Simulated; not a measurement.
# RbVF3: magnetic states

This session on RbVF3 sets out to find which magnetic order is lowest.

Method: DFT PBE, scalar-relativistic, plane waves, PAW for the base; runs at other levels say so in their headings and inputs.

## 1. The system as given

The structure is cubic, space group Pm-3m (No. 221). Conventional cell: a = 4.182 Å, b = 4.182 Å, c = 4.182 Å, α = 90.00°, β = 90.00°, γ = 90.00°. Rb (site symmetry m-3m) has 12 F at 2.96 Å as nearest neighbours. V (site symmetry m-3m) has 6 F at 2.09 Å as nearest neighbours. Around F (site symmetry 4/mmm) lie 2 V at 2.09 Å and 4 Rb at 2.96 Å.

As a file:

```
Rb V F
1.0
     4.18200    0.00000    0.00000
     0.00000    4.18200    0.00000
     0.00000    0.00000    4.18200
Rb V F
1 1 3
Cartesian
  0.0000 0.0000 0.0000
  2.0910 2.0910 2.0910
  2.0910 2.0910 0.0000
  0.0000 2.0910 2.0910
  2.0910 0.0000 2.0910
```

Source of the structure: the Crystallography Open Database. It is taken as it stands there.

## 2. The base run, which the others are set against

Input file input.yaml:

```yaml
crystal:
  lattice:
    - [4.182, 0.0, 0.0]
    - [0.0, 4.182, 0.0]
    - [0.0, 0.0, 4.182]
  atoms:
    - { symbol: Rb, position: [0.0, 0.0, 0.0] }
    - { symbol: V, position: [0.5, 0.5, 0.5], spin: 2.46 }
    - { symbol: F, position: [0.5, 0.5, 0.0] }
    - { symbol: F, position: [0.0, 0.5, 0.5] }
    - { symbol: F, position: [0.5, 0.0, 0.5] }
basis:
  ecutwfc: 420
kpoints:
  mp_grid: { grid: [8, 8, 8] }
hamiltonian:
  xc: pbe
scf:
  occupations: { method: gaussian, width: 0.02 }
output:
  forces: true
  stress: true
  eigenvalues: true
  populations: true
magnetization:
  spin_polarized: true
```

It was run beforehand and gave: -1721.9143 eV/atom at zero smearing, pressure 2.72 GPa, largest force 0.000 eV/Å, gap on the mesh 0.82 eV, site moments V +2.23 μB, in 10 SCF cycles and 9.7 s.

## 3. Start: ferromagnetic, with U = 2 eV

input.yaml: that of step 2 with these lines changed.

```diff
@@ -7,3 +7,3 @@
     - { symbol: Rb, position: [0.0, 0.0, 0.0] }
-    - { symbol: V, position: [0.5, 0.5, 0.5], spin: 2.46 }
+    - { symbol: V, position: [0.5, 0.5, 0.5], spin: 2.0 }
     - { symbol: F, position: [0.5, 0.5, 0.0] }
@@ -17,4 +17,5 @@
   xc: pbe
+  hubbard: { sites: [{ species: V, l: d, u_eff: 2.0 }] }
 scf:
-  occupations: { method: gaussian, width: 0.02 }
+  occupations: { method: gaussian, width: 0.05 }
 output:
@@ -24,2 +25,6 @@
   populations: true
+  write_density: true
+  write_potential: true
+  elf: true
+  volumetric_format: npy
 magnetization:
```

Run with:

```bash
dft run input.yaml --threads 1 --pin off --max-ram 2560MiB --backend cpu --events-out ev --progress --plain --runs-dir out
```

What it wrote:

```text
Warning: RAYON_NUM_THREADS=1 ignored (pool sized by the plan → 1); use --threads N
Rb: projections on atomic orbitals take those of the free atom [Ar 3d10] 4s2 4p6 5s1, of charge +0.00 (hamiltonian.pseudopotentials.projection_atoms); the dataset's partial waves leave at most 2.5e-6 of an orbital's norm unspanned inside its sphere
V: projections on atomic orbitals take those of the free atom [Ne] 3s2 3p6 3d3 4s2, of charge +0.00 (hamiltonian.pseudopotentials.projection_atoms); the dataset's partial waves leave at most 5.8e-7 of an orbital's norm unspanned inside its sphere
F: projections on atomic orbitals take those of the free atom [He] 2s2 2p5, of charge +0.00 (hamiltonian.pseudopotentials.projection_atoms); the dataset's partial waves leave at most 1.6e-8 of an orbital's norm unspanned inside its sphere
Engine: dft, aarch64-unknown-linux-gnu
Pseudopotentials: kind: paw
Pseudopotential: Rb, paw, valence charge 9, recommended cutoff 420 eV (normal), Rb.paw
Pseudopotential: V, paw, valence charge 13, recommended cutoff 420 eV (normal), V.paw
Pseudopotential: F, paw, valence charge 7, recommended cutoff 420 eV (normal), F.paw
Functional definition: PBE
  parameter kappa = 0.804
  parameter beta = 0.06672455060314922
  exchange = pbe_x(kappa = kappa, mu = beta*pi^2/3)
  correlation = pbe_c(beta = beta)
Crystal: 5 atoms, lattice volume = 73.140 Å³
Basis set: ecut = 420 eV, 1365 PW (Γ), exchange–correlation on 60×60×60 points (8 copies of the dense FFT grid, shifted against one another)
Bands: 28, of which v1, the nominal top of the filled ones, is band 22 counted from 1 (21 counted from 0)
Symmetry: 48 space group operations
Space group: Pm-3m (ITA 221), of the structure as read, at distance tolerance 4.2e-5 Å
Magnetic group: BNS 221.92 (UNI 1594), of the structure as read, at distance tolerance 4.2e-5 Å
k-points: 35 of 512
Non-local potential: Rb, projectors of the file, l = 0: 3, l = 1: 2, l = 2: 2
Non-local potential: V, projectors of the file, l = 0: 3, l = 1: 2, l = 2: 3, l = 3: 1
Non-local potential: F, projectors of the file, l = 0: 2, l = 1: 2, l = 2: 1
PAW form: soft (Blöchl's): semilocal exchange-correlation on the pseudo side does not see the compensation charge
PAW one-centre angular grid: Rb, 110 points (default); XC on 64 Gauss nodes
PAW one-centre angular grid: V, 590 points (default); XC on 64 Gauss nodes
PAW one-centre angular grid: F, 110 points (default); XC on 64 Gauss nodes
Initial density: superposition of atomic densities (chi_scale 0.1, normalization cell, long waves kept (reshape's long-wave potential 0.00 eV rms))
Starting moments: Σ|m| = 2 μB on 1 of 5 sites
Initial wavefunctions: pseudopotential atomic-orbital guess
Functional: x = pbe(κ = 0.804, μ = 0.2195149727645171), c = pbe(β = 0.06672455060314922)
SCF iter   1: F=—  HF=-8617.051177 eV  |F-HF|=—  |Δ(HF+E_count)|=         —  Δρ=1.84e-1 (↑1.84e-1 ↓1.26e-1)  dr2=6.78e1  dr2_m=1.30e0  M=3.000 μB ∫|m|=3.270 μB  β_m=1.00  ethr=3.10e-3  ⟨swp⟩=6.3  Hψ=8327  notcnv=0
preconditioner: auto → Kerker (q_TF=auto, 2.497 Å⁻¹)  [metal: Δε(μ)=0.006 eV  Ē_g=11.263 eV  σ=0.050 eV  W_gap=0.07  n_scr=18 (ndim 8)  ℏωp=24.9 eV  f_vac=0.000  D(μ)=5.41/eV (n_scr^D=56)]
spin=Collinear: Kerker preconditioning applied to the charge; magnetization (m = ρ↑ − ρ↓) channel mixes plain (no charge-response kernel on spin).
SCF iter   2: F=—  HF=-8608.322170 eV  |F-HF|=—  |Δ(HF+E_count)|=    8.73e0  Δρ=3.95e-2 (↑3.95e-2 ↓2.13e-2)  dr2=2.16e0  dr2_m=1.85e-1  M=3.000 μB ∫|m|=3.109 μB  β_m=1.00  ethr=3.10e-3  ⟨swp⟩=3.8  Hψ=4964  notcnv=0  defer=116
preconditioner: auto → Resta (q_TF=auto, 2.497 Å⁻¹)  ε∞=4.3  [insulator: Δε(μ)=0.191 eV  Ē_g=13.752 eV  σ=0.050 eV  W_gap=0.99  n_scr=18 (ndim 8)  ℏωp=24.9 eV  f_vac=0.000  D(μ)=0.01/eV (n_scr^D=0)  ε∞_Penn≈4.3]
spin=Collinear: Resta preconditioning applied to the charge; magnetization (m = ρ↑ − ρ↓) channel mixes plain (no charge-response kernel on spin).
SCF iter   3: F=—  HF=-8608.661149 eV  |F-HF|=—  |Δ(HF+E_count)|=   3.39e-1  Δρ=2.26e-2 (↑2.26e-2 ↓1.61e-2)  dr2=9.98e-1  dr2_m=1.78e-2  M=3.000 μB ∫|m|=3.084 μB  β_m=1.00  ethr=3.10e-3  ⟨swp⟩=2.5  Hψ=2884  notcnv=0  defer=123
SCF iter   4: F=—  HF=-8608.718569 eV  |F-HF|=—  |Δ(HF+E_count)|=   5.74e-2  Δρ=7.29e-3 (↑7.29e-3 ↓4.98e-3)  dr2=5.51e-2  dr2_m=3.82e-3  M=3.000 μB ∫|m|=3.063 μB  β_m=0.30  ethr=2.32e-3  ⟨swp⟩=3.1  Hψ=4195  notcnv=0  defer=128
Mixer restart at iter 4: flushing history
spin-set hold released at iteration 4 (site moments contracting): the magnetisation degrees of freedom join the quasi-Newton model from the next iteration; the mixer history was flushed
SCF iter   5: F=—  HF=-8608.884415 eV  |F-HF|=—  |Δ(HF+E_count)|=   1.66e-1  Δρ=5.29e-3 (↑5.29e-3 ↓3.78e-3)  dr2=3.17e-2  dr2_m=1.81e-3  M=3.000 μB ∫|m|=3.059 μB  β_m=0.65  ethr=1.28e-4  ⟨swp⟩=2.2  Hψ=2718  notcnv=0  defer=121
SCF iter   6: F=—  HF=-8609.051451 eV  |F-HF|=—  |Δ(HF+E_count)|=   1.67e-1  Δρ=6.17e-4 (↑6.17e-4 ↓5.60e-4)  dr2=7.65e-4  dr2_m=5.80e-5  M=3.000 μB ∫|m|=3.049 μB  β_m=0.82  ethr=7.37e-5  ⟨swp⟩=2.6  Hψ=3741  notcnv=0  defer=121
SCF iter   7: F=—  HF=-8609.052199 eV  |F-HF|=—  |Δ(HF+E_count)|=   7.48e-4  Δρ=2.25e-4 (↑1.99e-4 ↓2.25e-4)  dr2=1.19e-4  dr2_m=4.24e-6  M=3.000 μB ∫|m|=3.048 μB  β_m=0.91  ethr=1.78e-6  ⟨swp⟩=2.0  Hψ=2964  notcnv=0  defer=121
SCF iter   8: F=—  HF=-8609.052344 eV  |F-HF|=—  |Δ(HF+E_count)|=   1.44e-4  Δρ=9.76e-5 (↑9.76e-5 ↓9.61e-5)  dr2=1.54e-5  dr2_m=3.19e-8  M=3.000 μB ∫|m|=3.048 μB  β_m=0.85  ethr=2.78e-7  ⟨swp⟩=2.0  Hψ=3010  notcnv=0  defer=121
SCF iter   9: F=—  HF=-8609.052344 eV  |F-HF|=—  |Δ(HF+E_count)|=   3.10e-7  Δρ=4.21e-5 (↑4.21e-5 ↓3.69e-5)  dr2=2.56e-6  dr2_m=3.51e-8  M=3.000 μB ∫|m|=3.048 μB  β_m=0.78  ethr=3.59e-8  ⟨swp⟩=2.0  Hψ=3064  notcnv=0  defer=121
SCF iter  10: F=—  HF=-8609.052344 eV  |F-HF|=—  |Δ(HF+E_count)|=   1.12e-7  Δρ=1.40e-5 (↑1.40e-5 ↓6.08e-6)  dr2=1.23e-7  dr2_m=2.23e-8  M=3.000 μB ∫|m|=3.048 μB  β_m=0.75  ethr=5.96e-9  ⟨swp⟩=2.0  Hψ=2718  notcnv=0  defer=121
SCF iter  11: F=-8609.052344 eV  HF=-8609.052344 eV  |F-HF|=2.57e-8  |Δ(HF+E_count)|=   4.24e-8  Δρ=2.85e-6 (↑2.85e-6 ↓1.97e-6)  dr2=7.76e-9  dr2_m=1.46e-9  M=3.000 μB ∫|m|=3.048 μB  ethr=2.33e-10  ⟨swp⟩=14.6  Hψ=13530  notcnv=0
SCF 1 converged in 11 iterations: F = -8609.052344 eV  dr2 = 7.76e-9
SCF converged after 11 iterations
Magnetization: 3.0000 μB (23.0000 up, 20.0000 down)
Absolute magnetization: 3.0495 μB (∫|ρ↑−ρ↓|, with the PAW one-centre terms)
Spin contamination: 0.0036 ħ² per cell (⟨S²⟩ above its minimum at these occupations)
Per-site moments (μB) at R_I (Å): [(0.004149638900323236, 1.2198122305553836), (2.253249396378598, 0.8625375000000001), (0.0244720304270849, 0.8625375000000001), (0.024472030427085168, 0.8625375000000001), (0.02447203042708567, 0.8625375000000001)]
Free energy (F): -8609.052344 eV
Harris-Foulkes:  -8609.052344 eV  (|F-HF|=2.57e-8)
Internal energy: -8609.052344 eV  (E = F + TS)
E sigma→0 (E₀):  -8609.052344 eV
Fermi energy:    9.504846 eV
--- Per-component energies (eV) ---
  E_band       = -363.455947
  E_kinetic    = 1149.940705
  E_local      = -3684.539004  (includes V_loc(G=0)·N_el)
  E_nonlocal   = 356.334167
  E_hartree    = 1433.111156
  E_xc         = -500.263005
  E_vxc        = -608.709943  (∫ρ·V_xc dr)
  E_hubbard    = 0.494577  (on-site DFT+U / exact-exchange correction)
  E_vhub       = -2.534470  (the Hubbard potential's part of the band-sum identity)
  E_paw        = -4337.709074  (= ΣΔE_a)
  E_vpaw       = -440.177150  (= ΣTr[D̂ρ^β])
  E_aug_tail   = 0.006275  (compensation charges beyond the density's cutoff)
  E_ewald      = -3026.428141
  E_smearing   = -0.000000  (= −TS)
  E_closure    = -0.000000  (closes the sum)
  Σ components = -8609.052344   (vs F -8609.052344, Δ=0.00e0)
--- Forces (eV/Å), atoms counted from 1 ---
  atom   1  Rb    -0.00000000     0.00000000    -0.00000000
  atom   2  V      0.00000000    -0.00000000    -0.00000000
  atom   3  F      0.00000000    -0.00000000     0.00000000
  atom   4  F      0.00000000     0.00000000     0.00000000
  atom   5  F      0.00000000    -0.00000000     0.00000000
  max |Σ_I F_I| component: 5.30e-29 eV/Å
--- Stress (GPa, compression-positive) ---
        3.864846       0.000000      -0.000000
       -0.000000       3.864846       0.000000
        0.000000       0.000000       3.864846
  P = ⅓ Tr σ = 3.8648 GPa (38.648 kbar)
--- Band table (eV; the first three rows and the last of 70) ---
  k-point 0 ↑: bands = ["-56.0165", "-29.9423", "-29.9423", "-29.9423", "-18.6228", "-16.1572", "-15.8372", "-15.8372", "-2.7296", "-2.7296", "-2.7296", "1.8188", "1.8188", "1.8188", "2.9731", "2.9731", "2.9731", "3.2770", "3.2770", "3.2770", "7.1540", "7.1540", "7.1540", "10.6141", "10.7990", "10.7990", "13.4188", "13.4188"]
  k-point 1 ↑: bands = ["-56.0165", "-29.9459", "-29.9423", "-29.9423", "-18.6131", "-16.1494", "-15.8366", "-15.8362", "-2.7309", "-2.7159", "-2.7159", "1.7257", "1.8171", "1.8171", "2.9151", "2.9151", "2.9426", "3.1175", "3.2336", "3.2336", "7.1615", "7.2713", "7.2713", "10.8053", "10.8285", "11.0274", "13.5426", "13.6190"]
  k-point 2 ↑: bands = ["-56.0164", "-29.9545", "-29.9421", "-29.9421", "-18.5893", "-16.1368", "-15.8351", "-15.8278", "-2.7336", "-2.6822", "-2.6822", "1.5010", "1.8120", "1.8120", "2.7757", "2.7757", "2.7783", "2.8726", "3.1438", "3.1438", "7.1798", "7.5441", "7.5441", "10.8193", "11.1401", "11.7973", "13.8569", "14.1239"]
  k-point 34 ↓: bands = ["-53.3657", "-27.3644", "-27.3644", "-27.3644", "-18.4965", "-15.7592", "-15.7592", "-15.7592", "-3.0462", "-3.0462", "-3.0462", "0.5985", "1.7078", "1.7078", "2.4450", "2.4450", "2.4450", "3.5595", "3.5595", "3.5595", "13.1221", "13.1221", "13.1221", "13.8809", "13.8809", "13.8809", "14.0146", "14.0146"]
Occupation matrices written to <dir>
--- Löwdin populations: 5 sites ---
  site symbol       q [e]    m [muB]
     0     Rb      8.1462     0.0046
     1      V     11.8250     2.9246
     2      F      7.6291     0.0184
     3      F      7.6291     0.0184
     4      F      7.6291     0.0184
  spilling = 0.003288 (of n_electrons = 43.000000)
```

Wall time 12 s (1 thread of Arm Neoverse V2, shared host); peak memory 0.45 GiB.

Per atom:

| atom | moment in the atom's sphere (μB) | Löwdin electrons |
| --- | --- | --- |
| Rb1 | 0.00 | 8.15 |
| V2 | 2.25 | 11.82 |
| F3 | 0.02 | 7.63 |
| F4 | 0.02 | 7.63 |
| F5 | 0.02 | 7.63 |

Density in a lattice plane of the grid's cell (edges 4.18 and 4.18 Å, at 0.500 of the third edge), which holds V and F.

Values in e/Å³, 12 rows by 12 columns:
```
 0.02  0.02  0.04  0.16  0.73  3.68  6.54  3.68  0.73  0.16  0.04  0.02
 0.05  0.04  0.05  0.10  0.30  0.87  1.33  0.87  0.30  0.10  0.05  0.04
 0.21  0.16  0.10  0.09  0.17  0.31  0.39  0.31  0.17  0.09  0.10  0.16
 1.12  0.73  0.30  0.17  0.35  1.10  1.53  1.10  0.35  0.17  0.30  0.73
 7.26  3.68  0.87  0.31  1.10  6.05  9.43  6.05  1.10  0.31  0.87  3.68
12.80  6.54  1.33  0.39  1.53  9.43 15.11  9.43  1.53  0.39  1.33  6.54
 7.26  3.68  0.87  0.31  1.10  6.05  9.43  6.05  1.10  0.31  0.87  3.68
 1.12  0.73  0.30  0.17  0.35  1.10  1.53  1.10  0.35  0.17  0.30  0.73
 0.21  0.16  0.10  0.09  0.17  0.31  0.39  0.31  0.17  0.09  0.10  0.16
 0.05  0.04  0.05  0.10  0.30  0.87  1.33  0.87  0.30  0.10  0.05  0.04
 0.02  0.02  0.04  0.16  0.73  3.68  6.54  3.68  0.73  0.16  0.04  0.02
 0.01  0.02  0.05  0.21  1.12  7.26 12.80  7.26  1.12  0.21  0.05  0.02
```
Columns run along the first of these edges and rows up along the second, over one cell in 12 and 12 even steps from the bottom left corner. Atoms in the plane (fractional): V at (0.50, 0.50), F at (0.50, 0.00), F at (0.00, 0.50).

ELF in the same plane.

Ten even steps from '0' (0.00) to '9' (0.82):
```
000002579998789997520000
000001368999999986310000
000000136899999863100000
211000012355655321000011
554210001111111110001245
887531001111111110013578
999852113555555531125899
999973114788888741137999
789984114799899741148998
578985103788888730158987
789984114799899741148998
999973114788888741137999
999852113555555531125899
887531001111111110013578
554210001111111110001245
211000012355655321000011
000000136899999863100000
000001368999999986310000
000002579998789997520000
000002589986568998520000
```
Columns run along the first of these edges and rows up along the second, over one cell in 24 and 20 even steps from the bottom left corner. Atoms in the plane (fractional): V at (0.50, 0.50), F at (0.50, 0.00), F at (0.00, 0.50).

Both are smooth fields of the valence electrons: close to the nuclei they are not physical.

Spin density (up less down) in a lattice plane of the grid's cell (edges 4.18 and 4.18 Å, at 0.500 of the third edge), which holds V and F.

Values in e/Å³, 12 rows by 12 columns:
```
 0.00  0.00  0.00  0.00  0.00  0.00 -0.04  0.00  0.00  0.00  0.00  0.00
 0.00  0.00  0.00  0.01  0.01  0.00 -0.01  0.00  0.01  0.01  0.00  0.00
 0.00  0.00  0.01  0.02  0.05  0.04  0.01  0.04  0.05  0.02  0.01  0.00
 0.01  0.00  0.01  0.05  0.17  0.25  0.04  0.25  0.17  0.05  0.01  0.00
 0.08  0.00  0.00  0.04  0.25  1.29  1.71  1.29  0.25  0.04  0.00  0.00
 0.08 -0.04 -0.01  0.01  0.04  1.71  3.13  1.71  0.04  0.01 -0.01 -0.04
 0.08  0.00  0.00  0.04  0.25  1.29  1.71  1.29  0.25  0.04  0.00  0.00
 0.01  0.00  0.01  0.05  0.17  0.25  0.04  0.25  0.17  0.05  0.01  0.00
 0.00  0.00  0.01  0.02  0.05  0.04  0.01  0.04  0.05  0.02  0.01  0.00
 0.00  0.00  0.00  0.01  0.01  0.00 -0.01  0.00  0.01  0.01  0.00  0.00
 0.00  0.00  0.00  0.00  0.00  0.00 -0.04  0.00  0.00  0.00  0.00  0.00
 0.00  0.00  0.00  0.00  0.01  0.08  0.08  0.08  0.01  0.00  0.00  0.00
```
Columns run along the first of these edges and rows up along the second, over one cell in 12 and 12 even steps from the bottom left corner. Atoms in the plane (fractional): V at (0.50, 0.50), F at (0.50, 0.00), F at (0.00, 0.50).

Outside the cores ELF peaks at 0.82 in the shell around F, 0.5 Å from F.

Read-out: -1721.8105 eV/atom at zero smearing, pressure 3.86 GPa and a gap of 2.22 eV on the mesh. Site moments in spheres: V +2.25 μB; cell moment 3.00 μB.

[end of part 1 of 4]
